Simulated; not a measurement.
YSe under changes of volume

One of the cells (23.186 Å³/atom); the others are scaled copies at fixed shape and fractional positions:

```
Y Se
1.0
     0.00000    2.85150    2.85150
     2.85150    0.00000    2.85150
     2.85150    2.85150    0.00000
Y Se
1 1
Direct
  0.50000 0.50000 0.50000
  0.00000 0.00000 0.00000
```

* Program: an electronic-structure code
* Functional: revPBE
* Potentials or basis: built-in PAW
* Cutoff: 420 eV (not typed: the program's choice for these potentials)
* k mesh: 8 × 8 × 8
* Occupations: tetrahedron
* Spin: spin-orbit coupling, no magnetisation

```csv
volume (Å³/atom),energy over the lowest point (meV/atom),pressure (GPa)
21.795,?,?
22.258,54.52,8.6
22.722,32.78,6.5
23.186,17.00,4.5
23.649,6.62,2.7
24.113,1.11,1.1
24.577,0.00,-0.3
```

**Question.** What does the run at 21.795 Å³/atom give?

**Answer.** Energy over the lowest point 82.89 meV/atom; pressure 11.0 GPa.

Worked out: A Birch-Murnaghan fit of order 3 (a polynomial in V^(-2/3)) to the other rows has its minimum at 24.47 Å³/atom with B0 = V·E''(V) = 75 GPa and B' = 4.2. It gives 82.79 meV/atom at 21.795 Å³/atom, against the run's 82.89, and -dE/dV = 11.0 GPa, against 11.0.


Caveats: the PAW data sets come from PBE, with cores solved anew for the run's functional, which leaves a small shift of forces and pressure; with tetrahedron occupations forces and stress needn't match the slope of the energy.

Cost: 7 timed runs behind this (revPBE single point with spin-orbit coupling; inputs of 2 atoms) took 7.2 to 11 s of wall time each (median 7.5 s), on one thread of Arm Neoverse V1. Launch command: `dft run input.yaml --threads 1 --pin off --max-ram 2560MiB --backend cpu --events-out ev --progress --plain --runs-dir out`. The hosts were shared, and the program was a development build.
